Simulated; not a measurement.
# InSb: interstitial Si

Aim: put interstitial Si into a supercell of InSb (I-4m2 host), relax it, and see where its spin, its levels and any extra charge sit.

Computed with an electronic-structure code (DFT PBE, scalar-relativistic, plane waves, PAW, unless a step's input says otherwise).

## (1) The structure to begin with

It takes space group I-4m2 (No. 119, tetragonal). The conventional cell has a = 5.889 Å, b = 5.889 Å, c = 3.273 Å, α = 90.00°, β = 90.00°, γ = 90.00°. Around In (site symmetry -4m2) lie 4 Sb at 3.06 Å and 2 In at 3.27 Å. Sb (site symmetry -4m2) has 4 In at 3.06 Å and 2 Sb at 3.27 Å in its first shell of neighbours.

Structure file:

```cif
data_structure
_symmetry_space_group_name_H-M 'P 1'
_symmetry_Int_Tables_number 1
_cell_length_a 11.7790
_cell_length_b 11.7790
_cell_length_c 13.0910
_cell_angle_alpha 90.000
_cell_angle_beta 90.000
_cell_angle_gamma 90.000
_cell_volume 1816.30
loop_
_atom_site_label
_atom_site_type_symbol
_atom_site_fract_x
_atom_site_fract_y
_atom_site_fract_z
_atom_site_occupancy
In1 In 0.25000 0.00000 0.06250 1
In2 In 0.75000 0.00000 0.06250 1
In3 In 0.00000 0.25000 0.18750 1
In4 In 0.25000 0.50000 0.06250 1
In5 In 0.25000 0.00000 0.31250 1
In6 In 0.50000 0.25000 0.18750 1
In7 In 0.75000 0.50000 0.06250 1
In8 In 0.75000 0.00000 0.31250 1
In9 In 0.00000 0.75000 0.18750 1
In10 In 0.00000 0.25000 0.43750 1
In11 In 0.25000 0.50000 0.31250 1
In12 In 0.50000 0.75000 0.18750 1
In13 In 0.25000 0.00000 0.56250 1
In14 In 0.50000 0.25000 0.43750 1
In15 In 0.75000 0.50000 0.31250 1
In16 In 0.75000 0.00000 0.56250 1
In17 In 0.00000 0.75000 0.43750 1
In18 In 0.00000 0.25000 0.68750 1
In19 In 0.25000 0.50000 0.56250 1
In20 In 0.50000 0.75000 0.43750 1
In21 In 0.25000 0.00000 0.81250 1
In22 In 0.50000 0.25000 0.68750 1
In23 In 0.75000 0.50000 0.56250 1
In24 In 0.75000 0.00000 0.81250 1
In25 In 0.00000 0.75000 0.68750 1
In26 In 0.00000 0.25000 0.93750 1
In27 In 0.25000 0.50000 0.81250 1
In28 In 0.50000 0.75000 0.68750 1
In29 In 0.50000 0.25000 0.93750 1
In30 In 0.75000 0.50000 0.81250 1
In31 In 0.00000 0.75000 0.93750 1
In32 In 0.50000 0.75000 0.93750 1
Sb1 Sb 0.00000 0.00000 0.00000 1
Sb2 Sb 0.50000 0.00000 0.00000 1
Sb3 Sb 0.00000 0.50000 0.00000 1
Sb4 Sb 0.00000 0.00000 0.25000 1
Sb5 Sb 0.25000 0.25000 0.12500 1
Sb6 Sb 0.50000 0.50000 0.00000 1
Sb7 Sb 0.50000 0.00000 0.25000 1
Sb8 Sb 0.75000 0.25000 0.12500 1
Sb9 Sb 0.00000 0.50000 0.25000 1
Sb10 Sb 0.25000 0.75000 0.12500 1
Sb11 Sb 0.00000 0.00000 0.50000 1
Sb12 Sb 0.25000 0.25000 0.37500 1
Sb13 Sb 0.50000 0.50000 0.25000 1
Sb14 Sb 0.75000 0.75000 0.12500 1
Sb15 Sb 0.50000 0.00000 0.50000 1
Sb16 Sb 0.75000 0.25000 0.37500 1
Sb17 Sb 0.00000 0.50000 0.50000 1
Sb18 Sb 0.25000 0.75000 0.37500 1
Sb19 Sb 0.00000 0.00000 0.75000 1
Sb20 Sb 0.25000 0.25000 0.62500 1
Sb21 Sb 0.50000 0.50000 0.50000 1
Sb22 Sb 0.75000 0.75000 0.37500 1
Sb23 Sb 0.50000 0.00000 0.75000 1
Sb24 Sb 0.75000 0.25000 0.62500 1
Sb25 Sb 0.00000 0.50000 0.75000 1
Sb26 Sb 0.25000 0.75000 0.62500 1
Sb27 Sb 0.25000 0.25000 0.87500 1
Sb28 Sb 0.50000 0.50000 0.75000 1
Sb29 Sb 0.75000 0.75000 0.62500 1
Sb30 Sb 0.75000 0.25000 0.87500 1
Sb31 Sb 0.25000 0.75000 0.87500 1
Sb32 Sb 0.75000 0.75000 0.87500 1
```

The runs take a perfect supercell of 64 atoms; the defect goes to fractional position (0.833, 0.667, 0.500).

## (2) The perfect supercell

input.yaml

```yaml
crystal:
  lattice:
    - [11.77896, 0.0, 0.0]
    - [0.0, 11.77896, 0.0]
    - [0.0, 0.0, 13.091016]
  atoms:
    - { symbol: In, position: [0.25, 0.0, 0.0625] }
    - { symbol: In, position: [0.75, 0.0, 0.0625] }
    - { symbol: In, position: [0.0, 0.25, 0.1875] }
    - { symbol: In, position: [0.25, 0.5, 0.0625] }
    - { symbol: In, position: [0.25, 0.0, 0.3125] }
    - { symbol: In, position: [0.5, 0.25, 0.1875] }
    - { symbol: In, position: [0.75, 0.5, 0.0625] }
    - { symbol: In, position: [0.75, 0.0, 0.3125] }
    - { symbol: In, position: [0.0, 0.75, 0.1875] }
    - { symbol: In, position: [0.0, 0.25, 0.4375] }
    - { symbol: In, position: [0.25, 0.5, 0.3125] }
    - { symbol: In, position: [0.5, 0.75, 0.1875] }
    - { symbol: In, position: [0.25, 0.0, 0.5625] }
    - { symbol: In, position: [0.5, 0.25, 0.4375] }
    - { symbol: In, position: [0.75, 0.5, 0.3125] }
    - { symbol: In, position: [0.75, 0.0, 0.5625] }
    - { symbol: In, position: [0.0, 0.75, 0.4375] }
    - { symbol: In, position: [0.0, 0.25, 0.6875] }
    - { symbol: In, position: [0.25, 0.5, 0.5625] }
    - { symbol: In, position: [0.5, 0.75, 0.4375] }
    - { symbol: In, position: [0.25, 0.0, 0.8125] }
    - { symbol: In, position: [0.5, 0.25, 0.6875] }
    - { symbol: In, position: [0.75, 0.5, 0.5625] }
    - { symbol: In, position: [0.75, 0.0, 0.8125] }
    - { symbol: In, position: [0.0, 0.75, 0.6875] }
    - { symbol: In, position: [0.0, 0.25, 0.9375] }
    - { symbol: In, position: [0.25, 0.5, 0.8125] }
    - { symbol: In, position: [0.5, 0.75, 0.6875] }
    - { symbol: In, position: [0.5, 0.25, 0.9375] }
    - { symbol: In, position: [0.75, 0.5, 0.8125] }
    - { symbol: In, position: [0.0, 0.75, 0.9375] }
    - { symbol: In, position: [0.5, 0.75, 0.9375] }
    - { symbol: Sb, position: [0.0, 0.0, 0.0] }
    - { symbol: Sb, position: [0.5, 0.0, 0.0] }
    - { symbol: Sb, position: [0.0, 0.5, 0.0] }
    - { symbol: Sb, position: [0.0, 0.0, 0.25] }
    - { symbol: Sb, position: [0.25, 0.25, 0.125] }
    - { symbol: Sb, position: [0.5, 0.5, 0.0] }
    - { symbol: Sb, position: [0.5, 0.0, 0.25] }
    - { symbol: Sb, position: [0.75, 0.25, 0.125] }
    - { symbol: Sb, position: [0.0, 0.5, 0.25] }
    - { symbol: Sb, position: [0.25, 0.75, 0.125] }
    - { symbol: Sb, position: [0.0, 0.0, 0.5] }
    - { symbol: Sb, position: [0.25, 0.25, 0.375] }
    - { symbol: Sb, position: [0.5, 0.5, 0.25] }
    - { symbol: Sb, position: [0.75, 0.75, 0.125] }
    - { symbol: Sb, position: [0.5, 0.0, 0.5] }
    - { symbol: Sb, position: [0.75, 0.25, 0.375] }
    - { symbol: Sb, position: [0.0, 0.5, 0.5] }
    - { symbol: Sb, position: [0.25, 0.75, 0.375] }
    - { symbol: Sb, position: [0.0, 0.0, 0.75] }
    - { symbol: Sb, position: [0.25, 0.25, 0.625] }
    - { symbol: Sb, position: [0.5, 0.5, 0.5] }
    - { symbol: Sb, position: [0.75, 0.75, 0.375] }
    - { symbol: Sb, position: [0.5, 0.0, 0.75] }
    - { symbol: Sb, position: [0.75, 0.25, 0.625] }
    - { symbol: Sb, position: [0.0, 0.5, 0.75] }
    - { symbol: Sb, position: [0.25, 0.75, 0.625] }
    - { symbol: Sb, position: [0.25, 0.25, 0.875] }
    - { symbol: Sb, position: [0.5, 0.5, 0.75] }
    - { symbol: Sb, position: [0.75, 0.75, 0.625] }
    - { symbol: Sb, position: [0.75, 0.25, 0.875] }
    - { symbol: Sb, position: [0.25, 0.75, 0.875] }
    - { symbol: Sb, position: [0.75, 0.75, 0.875] }
basis:
  ecutwfc: 420
  fft_grid_basis: typed
kpoints:
  mp_grid: { grid: [1, 1, 1] }
hamiltonian:
  xc: pbe
  pseudopotentials: { kind: paw }
scf:
  occupations: { method: gaussian, width: 0.05 }
output:
  forces: true
  stress: false
  eigenvalues: true
  bader: false
  write_density: true
  volumetric_format: npy
```

Run with:

```console
$ dft run input.yaml --threads 8 --pin off --max-ram 16384MiB --backend cpu --events-out ev --progress --plain --runs-dir out
```

The log of the run (excerpt; [...] marks lines left out):

```text
Warning: RAYON_NUM_THREADS=8 ignored (pool sized by the plan → 8); use --threads N
[...]
Pseudopotentials: kind: paw
Pseudopotential: In, paw, valence charge 13, recommended cutoff 420 eV (normal), In.paw
Pseudopotential: Sb, paw, valence charge 15, recommended cutoff 420 eV (normal), Sb.paw
Functional definition: PBE
[...]
Crystal: 64 atoms, lattice volume = 1816.299 Å³
Basis set: ecut = 420 eV, 35507 PW (Γ), exchange–correlation on 160×160×180 points (8 copies of the dense FFT grid, shifted against one another)
Bands: 538, of which v1, the nominal top of the filled ones, is band 448 counted from 1 (447 counted from 0)
Symmetry: 256 space group operations
[...]
SCF converged after 7 iterations
Free energy (F): -386638.866225 eV
[...]
E sigma→0 (E₀):  -386638.793428 eV
Entropy (-TS):   -0.145594 eV (-2.275 meV/atom)
Fermi energy:    9.530786 eV
[...]
--- Forces (eV/Å), atoms counted from 1 ---
  atom   1  In     0.00000000    -0.00000000     0.00000000
  atom   2  In     0.00000000    -0.00000000    -0.00000000
  atom   3  In     0.00000000    -0.00000000    -0.00000000
  atom   4  In    -0.00000000    -0.00000000     0.00000000
  atom   5  In     0.00000000    -0.00000000     0.00000000
  atom   6  In     0.00000000    -0.00000000    -0.00000000
  atom   7  In     0.00000000    -0.00000000    -0.00000000
  atom   8  In     0.00000000    -0.00000000    -0.00000000
[...]
--- Band table (eV) ---
[...]
```

It took 16 s on 8 threads of Arm Neoverse V1, shared host; peak memory 2.7 GiB.

## (3) Relaxing the defect cell

Atoms within 3.2 Å of the site are nudged at random by about 0.03 Å, and the nearest get small starting moments, so that symmetry and spin can break.

Edit input.yaml of step 2 so:

```diff
@@ -22,3 +22,3 @@
     - { symbol: In, position: [0.75, 0.0, 0.5625] }
-    - { symbol: In, position: [0.0, 0.75, 0.4375] }
+    - { symbol: In, position: [-0.0017510252, 0.7507169023, 0.4377389108], spin: 0.5 }
     - { symbol: In, position: [0.0, 0.25, 0.6875] }
@@ -28,3 +28,3 @@
     - { symbol: In, position: [0.5, 0.25, 0.6875] }
-    - { symbol: In, position: [0.75, 0.5, 0.5625] }
+    - { symbol: In, position: [0.7481438766, 0.4929262931, 0.5614542671], spin: 0.5 }
     - { symbol: In, position: [0.75, 0.0, 0.8125] }
@@ -54,3 +54,3 @@
     - { symbol: Sb, position: [0.75, 0.25, 0.375] }
-    - { symbol: Sb, position: [0.0, 0.5, 0.5] }
+    - { symbol: Sb, position: [-0.0020167099, 0.5009295348, 0.4982678346] }
     - { symbol: Sb, position: [0.25, 0.75, 0.375] }
@@ -59,3 +59,3 @@
     - { symbol: Sb, position: [0.5, 0.5, 0.5] }
-    - { symbol: Sb, position: [0.75, 0.75, 0.375] }
+    - { symbol: Sb, position: [0.7488127078, 0.7496242998, 0.3787868209], spin: 0.5 }
     - { symbol: Sb, position: [0.5, 0.0, 0.75] }
@@ -66,3 +66,3 @@
     - { symbol: Sb, position: [0.5, 0.5, 0.75] }
-    - { symbol: Sb, position: [0.75, 0.75, 0.625] }
+    - { symbol: Sb, position: [0.7468575798, 0.7519116689, 0.622366743], spin: 0.5 }
     - { symbol: Sb, position: [0.75, 0.25, 0.875] }
@@ -70,2 +70,5 @@
     - { symbol: Sb, position: [0.75, 0.75, 0.875] }
+    - { symbol: Si, position: [0.8358180748, 0.6672291266, 0.5065341594], spin: 0.5 }
+magnetization:
+  spin_polarized: true
 basis:
@@ -83,5 +86,10 @@
   stress: false
-  eigenvalues: true
+  eigenvalues: false
   bader: false
-  write_density: true
+  write_density: false
   volumetric_format: npy
+  populations: true
+relax:
+  adjacent_minimum: "off"
+  max_steps: 30
+  f_tol: 0.05
```

Run with:

```console
$ dft run input.yaml --threads 8 --pin off --max-ram 16384MiB --backend cpu --events-out ev --progress --plain --runs-dir out
```

The log of the run:

```text
settings of this run that can trade accuracy for cost: output.eigenvalues: false. Do not mix this run's numbers with those of runs without the same settings; the input reference describes each key
Warning: RAYON_NUM_THREADS=8 ignored (pool sized by the plan → 8); use --threads N
Engine: dft, aarch64-unknown-linux-gnu
[... 3 set-up lines as earlier in the session ...]
Pseudopotential: Si, paw, valence charge 4, recommended cutoff 420 eV (normal), Si.paw
[... 1 set-up line as earlier in the session ...]
  parameter kappa = 0.804
  parameter beta = 0.06672455060314922
  exchange = pbe_x(kappa = kappa, mu = beta*pi^2/3)
  correlation = pbe_c(beta = beta)
Crystal: 65 atoms, lattice volume = 1816.299 Å³
Basis set: ecut = 420 eV, 35507 PW (Γ), exchange–correlation on 160×160×180 points (8 copies of the dense FFT grid, shifted against one another)
Bands: 542, of which v1, the nominal top of the filled ones, is band 450 counted from 1 (449 counted from 0)
Symmetry: 1 space group operations
Space group: P1 (ITA 1), of the structure as read, at distance tolerance 1.2e-4 Å
Magnetic group: BNS 1.1 (UNI 1), of the structure as read, at distance tolerance 1.2e-4 Å
k-points: 1
Non-local potential: In, projectors of the file, l = 0: 2, l = 1: 2, l = 2: 2, l = 3: 2
Non-local potential: Sb, projectors of the file, l = 0: 2, l = 1: 2, l = 2: 2, l = 3: 2
Non-local potential: Si, projectors of the file, l = 0: 2, l = 1: 2, l = 2: 2
PAW form: soft (Blöchl's): semilocal exchange-correlation on the pseudo side does not see the compensation charge
PAW one-centre angular grid: In, 590 points (default); XC on 64 Gauss nodes
PAW one-centre angular grid: Sb, 590 points (default); XC on 64 Gauss nodes
PAW one-centre angular grid: Si, 110 points (default); XC on 64 Gauss nodes
Initial density: superposition of atomic densities (chi_scale 0.1, normalization cell)
Starting moments: Σ|m| = 2.5 μB on 5 of 65 sites
Initial wavefunctions: pseudopotential atomic-orbital guess
Functional: x = pbe(κ = 0.804, μ = 0.2195149727645171), c = pbe(β = 0.06672455060314922)
iter 1 solved again at ethr=1.05e-3 eV; its pass at ethr=3.10e-3 eV (dr2=9.41e0 eV) is discarded
SCF iter   1: F=—  HF=-387271.416041 eV  |F-HF|=—  |Δ(HF+E_count)|=         —  Δρ=1.09e-2 (↑1.09e-2 ↓1.06e-2)  dr2=9.57e0  dr2_m=6.98e-1  M=0.013 μB ∫|m|=0.438 μB  β_m=0.30  ethr=1.05e-3  ⟨swp⟩=3.0  Hψ=5545  notcnv=0
preconditioner: auto → Resta (q_TF=auto, 2.427 Å⁻¹)  ε∞=3.8  [insulator: Δε(μ)=0.173 eV  Ē_g=12.502 eV  σ=0.050 eV  W_gap=0.98  n_scr=438 (ndim 8)  ℏωp=21.0 eV  f_vac=0.000  D(μ)=1.84/eV (n_scr^D=0)  ε∞_Penn≈3.8]
spin=Collinear: Resta preconditioning applied to the charge; magnetization (m = ρ↑ − ρ↓) channel mixes plain (no charge-response kernel on spin).
SCF iter   2: F=—  HF=-387269.901296 eV  |F-HF|=—  |Δ(HF+E_count)|=    1.51e0  Δρ=7.86e-3 (↑7.86e-3 ↓7.71e-3)  dr2=3.89e0  dr2_m=3.49e-1  M=0.027 μB ∫|m|=0.339 μB  β_m=0.30  ethr=1.05e-3  ⟨swp⟩=3.0  Hψ=1402  notcnv=0
SCF iter   3: F=—  HF=-387269.304251 eV  |F-HF|=—  |Δ(HF+E_count)|=   5.97e-1  Δρ=4.47e-3 (↑4.20e-3 ↓4.47e-3)  dr2=4.37e-1  dr2_m=1.74e-1  M=0.074 μB ∫|m|=0.294 μB  β_m=0.30  ethr=4.32e-4  ⟨swp⟩=6.0  Hψ=3625  notcnv=0  defer=5
SCF iter   4: F=—  HF=-387269.316866 eV  |F-HF|=—  |Δ(HF+E_count)|=   1.26e-2  Δρ=2.69e-3 (↑2.57e-3 ↓2.69e-3)  dr2=1.16e-1  dr2_m=8.81e-2  M=0.030 μB ∫|m|=0.223 μB  β_m=0.30  ethr=4.85e-5  ⟨swp⟩=2.0  Hψ=1095  notcnv=0  defer=19
SCF iter   5: F=—  HF=-387269.329776 eV  |F-HF|=—  |Δ(HF+E_count)|=   1.29e-2  Δρ=1.82e-3 (↑1.69e-3 ↓1.82e-3)  dr2=3.02e-2  dr2_m=4.42e-2  M=0.044 μB ∫|m|=0.196 μB  β_m=0.30  ethr=1.28e-5  ⟨swp⟩=2.0  Hψ=1033  notcnv=0  defer=19
SCF iter   6: F=—  HF=-387269.337923 eV  |F-HF|=—  |Δ(HF+E_count)|=   8.15e-3  Δρ=1.19e-3 (↑1.18e-3 ↓1.19e-3)  dr2=4.84e-3  dr2_m=2.23e-2  M=0.031 μB ∫|m|=0.158 μB  β_m=0.30  ethr=3.36e-6  ⟨swp⟩=2.0  Hψ=1480  notcnv=0  defer=141
[... 156 lines left out ...]
    - { symbol: Sb, position: [-0.003261253166481217, 0.008321982613128526, 0.5152435586233428] }
    - { symbol: Sb, position: [0.2471605110124041, 0.2540539929446065, 0.3768756208321713] }
    - { symbol: Sb, position: [0.4992098531769895, 0.4993832567849875, 0.24808153724094684] }
    - { symbol: Sb, position: [0.7500094990628212, 0.7477131484010272, 0.12001011193206057] }
    - { symbol: Sb, position: [0.4956675635327562, 0.004035083546217549, 0.5002892508800925] }
    - { symbol: Sb, position: [0.7480081757932731, 0.2570487147684309, 0.3801232417473129] }
    - { symbol: Sb, position: [0.015336414959476177, 0.4839941739357119, 0.4998944235643602] }
    - { symbol: Sb, position: [0.25949207346183834, 0.7463203255125493, 0.3724705816178542] }
    - { symbol: Sb, position: [0.00036317969101146727, 0.0004722068968053109, 0.752295408306094] }
    - { symbol: Sb, position: [0.24608027949766445, 0.2527362316881503, 0.6234898550160163] }
    - { symbol: Sb, position: [0.4920550618468013, 0.5029017708024079, 0.4854723521161243] }
    - { symbol: Sb, position: [0.7415161243317077, 0.7521760542408845, 0.3566243328108618] }
    - { symbol: Sb, position: [0.501901624402865, -0.0013382498000235686, 0.7493251264334895] }
    - { symbol: Sb, position: [0.7535021103134751, 0.24018822948161583, 0.6284581268899714] }
    - { symbol: Sb, position: [-0.003724977820848259, 0.49770230267810733, 0.7494870598120907] }
    - { symbol: Sb, position: [0.2427684751818778, 0.7518317335477999, 0.6196014158428994] }
    - { symbol: Sb, position: [0.2505875019351832, 0.24820317598281086, 0.8755707248901538] }
    - { symbol: Sb, position: [0.5003688643044744, 0.4981921594550826, 0.7564297341364129] }
    - { symbol: Sb, position: [0.7467095018426285, 0.7583130577983703, 0.643601756825473] }
    - { symbol: Sb, position: [0.7470438035542017, 0.24810583505705652, 0.8766832395936959] }
    - { symbol: Sb, position: [0.2530723064734042, 0.7510591749004376, 0.8748104631578228] }
    - { symbol: Sb, position: [0.7522040581782248, 0.7497310885748137, 0.8801802288090936] }
    - { symbol: Si, position: [0.8595792796009352, 0.6421100284438047, 0.5005457818454484] }
--- Löwdin populations: 65 sites ---
  site symbol       q [e]    m [muB]
     0     In     13.0855    -0.0000
     1     In     13.0827     0.0000
     2     In     13.0880     0.0000
     3     In     13.0876    -0.0000
     4     In     13.0801     0.0000
     5     In     13.0896     0.0000
     6     In     13.0882    -0.0000
     7     In     13.0903    -0.0000
     8     In     13.0843     0.0000
     9     In     13.0882    -0.0000
    10     In     13.1030    -0.0000
    11     In     13.0966    -0.0000
    12     In     13.0959    -0.0000
    13     In     13.0954    -0.0000
    14     In     13.0760    -0.0000
    15     In     13.0960    -0.0000
    16     In     13.0265     0.0000
    17     In     13.1029    -0.0000
    18     In     13.0880     0.0000
    19     In     13.0963    -0.0000
    20     In     13.0895    -0.0000
    21     In     13.0804    -0.0000
    22     In     13.0267    -0.0000
    23     In     13.0966    -0.0000
    24     In     13.0753     0.0000
    25     In     13.0875     0.0000
    26     In     13.0882     0.0000
    27     In     13.0905    -0.0000
    28     In     13.0858     0.0000
    29     In     13.0851    -0.0000
    30     In     13.0878    -0.0000
    31     In     13.0829    -0.0000
    32     Sb     14.8792    -0.0000
    33     Sb     14.8769     0.0000
    34     Sb     14.8745    -0.0000
    35     Sb     14.8692     0.0000
    36     Sb     14.8708    -0.0000
    37     Sb     14.8791    -0.0000
    38     Sb     14.8878    -0.0000
    39     Sb     14.8738     0.0000
    40     Sb     14.8905    -0.0000
    41     Sb     14.8753     0.0000
    42     Sb     14.8696     0.0000
    43     Sb     14.8747     0.0000
    44     Sb     14.8784    -0.0000
    45     Sb     14.8843    -0.0000
    46     Sb     14.8441     0.0000
    47     Sb     14.8769     0.0000
    48     Sb     14.7814    -0.0000
    49     Sb     14.8776     0.0000
    50     Sb     14.8784     0.0000
    51     Sb     14.8740    -0.0000
    52     Sb     14.8705    -0.0000
    53     Sb     14.7989    -0.0000
    54     Sb     14.8881     0.0000
    55     Sb     14.8771     0.0000
    56     Sb     14.8900    -0.0000
    57     Sb     14.8768     0.0000
    58     Sb     14.8714    -0.0000
    59     Sb     14.8689    -0.0000
    60     Sb     14.7984     0.0000
    61     Sb     14.8757    -0.0000
    62     Sb     14.8743     0.0000
    63     Sb     14.8843     0.0000
    64     Si      4.0657     0.0000
  spilling = 0.001585 (of n_electrons = 900.000000)
settings of this run that can trade accuracy for cost: output.eigenvalues: false. Do not mix this run's numbers with those of runs without the same settings; the input reference describes each key
```

Wall time 3.9 min (8 threads of Arm Neoverse V1, shared host); peak memory 4.7 GiB.

```csv
step,energy from step 1 (eV),largest force component (eV/Å)
1,0.000,7.537
2,-3.096,2.201
3,-4.365,0.686
4,-4.760,0.170
5,-4.816,0.146
6,-4.728,0.392
7,-4.837,0.051
8,-4.841,0.020
```

(Part 1 of 3 ends here.)
